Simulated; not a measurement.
# FeB2 (P6/mmm): a series of runs

Runs on FeB2. Level: HSE06 form with a typed share of exact exchange. Tasks: single point.

All numbers are computed with an electronic-structure code; they aren't measurements. Logs are shortened: lines on timing, memory, paths and dates and some standing lists are left out, and cuts for length are marked.

## 1. The structure

Symmetry: P6/mmm, No. 191, hexagonal system. The conventional cell has a = 3.045 Å, b = 3.045 Å, c = 3.035 Å, α = 90.00°, β = 90.00°, γ = 120.00°. Fe (site symmetry 6/mmm) has 12 B at 2.32 Å as nearest neighbours. B (site symmetry -6m2) is surrounded by 3 B at 1.76 Å.

## 2. Single point, HSE06 form with a typed share of exact exchange, collinear spin, ferromagnetic start

input.yaml

```yaml
crystal:
  lattice:
    - [3.045, 0.0, 0.0]
    - [-1.5225, 2.6370473545, 0.0]
    - [0.0, 0.0, 3.035]
  atoms:
    - { symbol: Fe, position: [0.0, 0.0, 0.0], spin: 3.0 }
    - { symbol: B, position: [0.6666666667, 0.3333333333, 0.5] }
    - { symbol: B, position: [0.3333333333, 0.6666666667, 0.5] }
hamiltonian:
  xc: { exchange: pbe, correlation: pbe, exx: { coeff: 0.05, omega: 0.2 } }
  pseudopotentials: { kind: paw }
magnetization:
  spin_polarized: true
kpoints:
  mp_grid: { grid: [5, 5, 5] }
scf:
  occupations: { method: fermi_dirac, width: 0.05 }
output:
  forces: true
  stress: true
  eigenvalues: true
  write_density: true
  write_potential: true
  elf: true
  volumetric_format: npy
```

Potentials or basis: built-in PAW.

On the command line:

```console
$ dft run input.yaml --threads 2 --pin off --max-ram 5632MiB --backend cpu --events-out ev --progress --plain --runs-dir out
```

Output:

```text
Warning: output.stress: scf.convergence.dr2_threshold = 1e-7 eV (the SCF's general default) is looser than the 3e-10 eV advised for a printed stress (1e-10 eV for each atom of the cell: 3). What an SCF threshold leaves in a stress goes as its square root, and in the free energy as the threshold itself, and one threshold admits the most on a small cell: of the crystals measured, under no hybrid functional and no lock of the moments, on runs that ended without the residual-converged pass, on stresses that held no estimate of that error, the worst erred by over 100 MPa in a component at 1e-7 eV an atom and by under 5 at 1e-10. Set scf.convergence.dr2_threshold to 3e-10 eV or tighter. The threshold is an SCF's pass mark: one that does not reach it within its budget of iterations ends unconverged, or closes short of it on a stop that the run arms, and scf.convergence.dr2_threshold's page says what that costs each kind of run
Warning: output.stress: scf.exx.energy_threshold = 1e-6 eV is looser than the 3e-8 eV advised for a stress under a hybrid functional (1e-8 eV for each atom of the cell: 3). Every SCF of the exchange loop can meet its threshold on dr2 while the loop round them stops early: no threshold on dr2 bounds what that leaves in the stress. Set scf.exx.energy_threshold to 3e-8 eV or tighter. The threshold is the loop's pass mark: a loop that does not reach it within its budget of cycles ends unconverged, and scf.exx.energy_threshold's page has the law
Warning: RAYON_NUM_THREADS=2 ignored (pool sized by the plan → 2); use --threads N
Engine: dft, x86_64-unknown-linux-gnu
Pseudopotentials: kind: paw
Pseudopotential: Fe, paw, valence charge 16, recommended cutoff 420 eV (normal), Fe.paw
Pseudopotential: B, paw, valence charge 3, recommended cutoff 420 eV (normal), B.paw
Functional definition: unnamed
  parameter a_1 = 0.05
  parameter omega_1 = 0.2/angstrom
  exchange = pbe_x + (-a_1)*pbe_x_sr(omega_1) + a_1*exact_x_sr(omega_1)
  correlation = pbe_c
Crystal: 3 atoms, lattice volume = 24.370 Å³
Basis set: ecut = 420 eV, 467 PW (Γ), exchange–correlation on 48×48×48 points (8 copies of the dense FFT grid, shifted against one another)
Bands: 17, of which v1, the nominal top of the filled ones, is band 11 counted from 1 (10 counted from 0)
Symmetry: 24 space group operations
Space group: P6/mmm (ITA 191), of the structure as read, at distance tolerance 2.9e-5 Å
Magnetic group: BNS 191.233 (UNI 1463), of the structure as read, at distance tolerance 2.9e-5 Å
k-points: 15 of 125
Non-local potential: Fe, projectors of the file, l = 0: 3, l = 1: 2, l = 2: 3, l = 3: 1
Non-local potential: B, projectors of the file, l = 0: 2, l = 1: 2, l = 2: 1
PAW form: soft (Blöchl's): semilocal exchange-correlation on the pseudo side does not see the compensation charge
PAW frozen core: Fe, regenerated for the run's functional, and the local potential with it (the file was generated under x = pbe(κ = 0.804, μ = 0.2195149727645171), c = pbe(β = 0.06672455060314922))
PAW frozen core: B, regenerated for the run's functional, and the local potential with it (the file was generated under x = pbe(κ = 0.804, μ = 0.2195149727645171), c = pbe(β = 0.06672455060314922))
PAW one-centre angular grid: Fe, 590 points (default); XC on 64 Gauss nodes
PAW one-centre angular grid: B, 110 points (default); XC on 64 Gauss nodes
Initial density: superposition of atomic densities (chi_scale 0.1, normalization cell)
Starting moments: Σ|m| = 3 μB on 1 of 3 sites
Initial wavefunctions: pseudopotential atomic-orbital guess
Functional: x = pbe(κ = 0.804, μ = 0.2195149727645171), c = pbe(β = 0.06672455060314922), warm-up for x = pbe(κ = 0.804, μ = 0.2195149727645171) + 0.05 (exact − pbe) at short range (hse, ω = 0.2 Å⁻¹), c = pbe(β = 0.06672455060314922)
iter 1 solved again at ethr=2.16e-2 eV; its pass at ethr=1.00e-1 eV (dr2=4.76e0 eV) is discarded
SCF iter   1: F=—  HF=-4793.118328 eV  |F-HF|=—  |Δ(HF+E_count)|=         —  Δρ=7.04e-2 (↑5.74e-2 ↓7.04e-2)  dr2=4.70e0  dr2_m=6.74e-2  M=3.016 μB ∫|m|=3.081 μB  β_m=1.00  ethr=2.16e-2  ⟨swp⟩=2.0  Hψ=2440  notcnv=0
preconditioner: auto → none  [metal: Δε(μ)=0.023 eV  Ē_g=10.301 eV  σ=0.050 eV  W_gap=0.12  n_scr=8 (ndim 8)  ℏωp=28.1 eV  f_vac=0.000  D(μ)=1.41/eV (n_scr^D=20)  sad-step TF]
SCF iter   2: F=—  HF=-4792.537046 eV  |F-HF|=—  |Δ(HF+E_count)|=   5.81e-1  Δρ=3.03e-2 (↑3.03e-2 ↓2.14e-2)  dr2=8.80e-1  dr2_m=7.38e-3  M=2.938 μB ∫|m|=3.048 μB  β_m=0.30  ethr=2.14e-2  ⟨swp⟩=2.0  Hψ=1021  notcnv=0  defer=1
[... 53 lines left out ...]
this state was not tested for a lower state beside it, because the functional holds exact exchange (a hybrid, or Hartree-Fock), whose exchange loop this test does not read (fock_operator); the stability check (scf.self_checks: high) cannot read this state: a pseudopotential is PAW: the check reads norm-conserving sets alone
hybrid SCF converged: 2 outer / 13 inner (+20 warm-up), last move |dexx| = 1.23e-6 eV, tail = 1.49e-8 eV
Magnetization: 2.9055 μB (12.4527 up, 9.5473 down)
Absolute magnetization: 3.0627 μB (∫|ρ↑−ρ↓|, with the PAW one-centre terms)
Spin contamination: 0.0720 ħ² per cell (⟨S²⟩ above its minimum at these occupations)
Per-site moments (μB) at R_I (Å): [(2.673162849602144, 0.9579846261504426), (0.07401925608879259, 0.7251880224907472), (0.07401925608879248, 0.7251880224907472)]
Free energy (F): -4791.989511 eV
Frozen-core exchange: fock
Harris-Foulkes:  -4791.989511 eV  (|F-HF|=2.51e-9)
Internal energy: -4791.983471 eV  (E = F + TS)
E sigma→0 (E₀):  -4791.986491 eV
Entropy (-TS):   -0.006040 eV (-2.013 meV/atom)
Fermi energy:    15.349000 eV
--- Per-component energies (eV) ---
  E_band       = -240.247578
  E_kinetic    = 446.020848
  E_local      = -2566.663115  (includes V_loc(G=0)·N_el)
  E_nonlocal   = 245.074842
  E_hartree    = 1089.870433
  E_xc         = -174.781098
  E_vxc        = -218.507382  (∫ρ·V_xc dr)
  E_exx        = -16.959141  (= α·E_x^exact, valence–valence)
  E_paw        = -1514.723698  (= ΣΔE_a)
  E_vpaw       = -291.999984  (= ΣTr[D̂ρ^β])
  E_aug_tail   = 0.000813  (compensation charges beyond the density's cutoff)
  E_ewald      = -2299.776681
  E_core_change = -0.046675  (= ΣΔE_core)
  E_smearing   = -0.006040  (= −TS)
  E_closure    = 0.000000  (closes the sum)
  Σ components = -4791.989511   (vs F -4791.989511, Δ=0.00e0)
--- Forces (eV/Å), atoms counted from 1 ---
  atom   1  Fe     0.00000000     0.00000000     0.00000000
  atom   2  B     -0.00000000    -0.00000000     0.00000000
  atom   3  B      0.00000000     0.00000000    -0.00000000
  max |Σ_I F_I| component: 9.25e-18 eV/Å
--- Stress (GPa, compression-positive) ---
      -10.803407      -0.000000       0.000000
       -0.000000     -10.803407       0.000000
        0.000000       0.000000       2.858064
  P = ⅓ Tr σ = -6.2496 GPa (-62.496 kbar)
--- Band table (eV; the first three rows and the last of 30) ---
  k-point 0 ↑: bands = ["-75.1509", "-40.9479", "-40.8795", "-40.8795", "0.4646", "10.2994", "10.3701", "10.3701", "12.2917", "12.2917", "13.0550", "16.0505", "16.0505", "20.1540", "20.1540", "22.1346", "22.2849"]
  k-point 1 ↑: bands = ["-75.1502", "-40.9592", "-40.8784", "-40.8784", "1.0114", "9.2102", "10.6841", "10.6841", "11.9233", "11.9233", "12.3643", "15.6067", "15.6067", "21.1826", "21.1826", "22.2146", "25.0265"]
  k-point 2 ↑: bands = ["-75.1490", "-40.9774", "-40.8766", "-40.8766", "2.3601", "6.6736", "11.3580", "11.3580", "11.4237", "11.4237", "12.3645", "14.7131", "14.7131", "22.0997", "23.1577", "23.1577", "25.4948"]
  k-point 14 ↓: bands = ["-71.8081", "-37.6114", "-37.5951", "-37.5879", "5.9743", "7.0465", "9.3722", "10.9069", "11.4070", "16.3467", "16.4022", "17.1873", "17.7293", "18.1970", "21.2356", "23.7639", "28.3397"]
```

It took 32 s on 2 threads of Intel Xeon Platinum 8259CL at 2.50GHz (Skylake/Cascade Lake), shared host; peak memory 0.72 GiB.

What came out:

```yaml
Free_energy: -4791.9895 eV
Pressure: -6.2 GPa
Band_gap_on_the_k_mesh: none (metal or under the smearing width)
Net_moment: 2.91 μB per cell
Absolute_moment: 3.06 μB per cell
Site_moments: Fe +2.67; B +0.07 μB
```

Stress tensor (GPa, compression positive):
```
-10.80   0.00   0.00
  0.00 -10.80   0.00
  0.00   0.00   2.86
```

Levels at points of the mesh, in eV from the Fermi level:
Spin up:
```tsv
k point	band 9	band 10	band 11	band 12	band 13	band 14	band 15	band 16
(0.00, 0.00, 0.00)	-3.06	-3.06	-2.29	0.70	0.70	4.81	4.81	6.79
```
Spin down:
```
           k point  band 6  band 7  band 8  band 9  band 10  band 11  band 12  band 13  band 14  band 15
(0.00, 0.00, 0.00)   -3.19   -3.19   -2.28   -2.28    -0.13    -0.13     2.67     2.67     5.10     5.10
```

Caveat: the k mesh is coarse (spacing up to 0.48 Å⁻¹), so the values aren't converged, least of all with exact exchange; the magnetic or orbital state may not be the lowest; a cell with one magnetic atom can't hold antiferromagnetic order, which such compounds often take; the PAW data sets come from PBE, with cores solved anew for the run's functional, which leaves a small shift of forces and pressure; the thresholds are loose for stress.

## 3. Single point, HSE06 form with a typed share of exact exchange, collinear spin, ferromagnetic start

Edit input.yaml of step 2 so:

```diff
@@ -10,3 +10,3 @@
 hamiltonian:
-  xc: { exchange: pbe, correlation: pbe, exx: { coeff: 0.05, omega: 0.2 } }
+  xc: { exchange: pbe, correlation: pbe, exx: { coeff: 0.1, omega: 0.2 } }
   pseudopotentials: { kind: paw }
@@ -22,5 +22 @@
   eigenvalues: true
-  write_density: true
-  write_potential: true
-  elf: true
-  volumetric_format: npy
```

Potentials or basis: built-in PAW.

On the command line:

```console
$ dft run input.yaml --threads 2 --pin off --max-ram 5632MiB --backend cpu --events-out ev --progress --plain --runs-dir out
```

It took 34 s on 2 threads of Intel Xeon Platinum 8259CL at 2.50GHz (Skylake/Cascade Lake), shared host; peak memory 0.72 GiB.

It converged, with:

* Free energy: -4791.7118 eV
* Pressure: -4.2 GPa
* Band gap on the k mesh: none (metal or under the smearing width)
* Net moment: 3.13 μB per cell
* Absolute moment: 3.34 μB per cell
* Site moments: Fe +2.92; B +0.08 μB

Stress tensor (GPa, compression positive):
```
-9.91  0.00  0.00
 0.00 -9.91  0.00
 0.00  0.00  7.12
```

Levels at points of the mesh, in eV from the Fermi level:
Spin up:
```tsv
k point	band 8	band 9	band 10	band 11	band 12	band 13	band 14	band 15	band 16	band 17
(0.00, 0.00, 0.00)	-5.33	-3.67	-3.67	-2.19	0.69	0.69	5.08	5.08	6.99	7.30
```
Spin down:
```csv
k point,band 5,band 6,band 7,band 8,band 9,band 10,band 11,band 12,band 13,band 14
"(0.00, 0.00, 0.00)",-14.89,-3.10,-3.10,-2.20,-2.13,0.34,0.34,3.09,3.09,5.39
```

Caveat: the k mesh is coarse (spacing up to 0.48 Å⁻¹), so the values aren't converged, least of all with exact exchange; the magnetic or orbital state may not be the lowest; a cell with one magnetic atom can't hold antiferromagnetic order, which such compounds often take; the PAW data sets come from PBE, with cores solved anew for the run's functional, which leaves a small shift of forces and pressure; the thresholds are loose for stress.
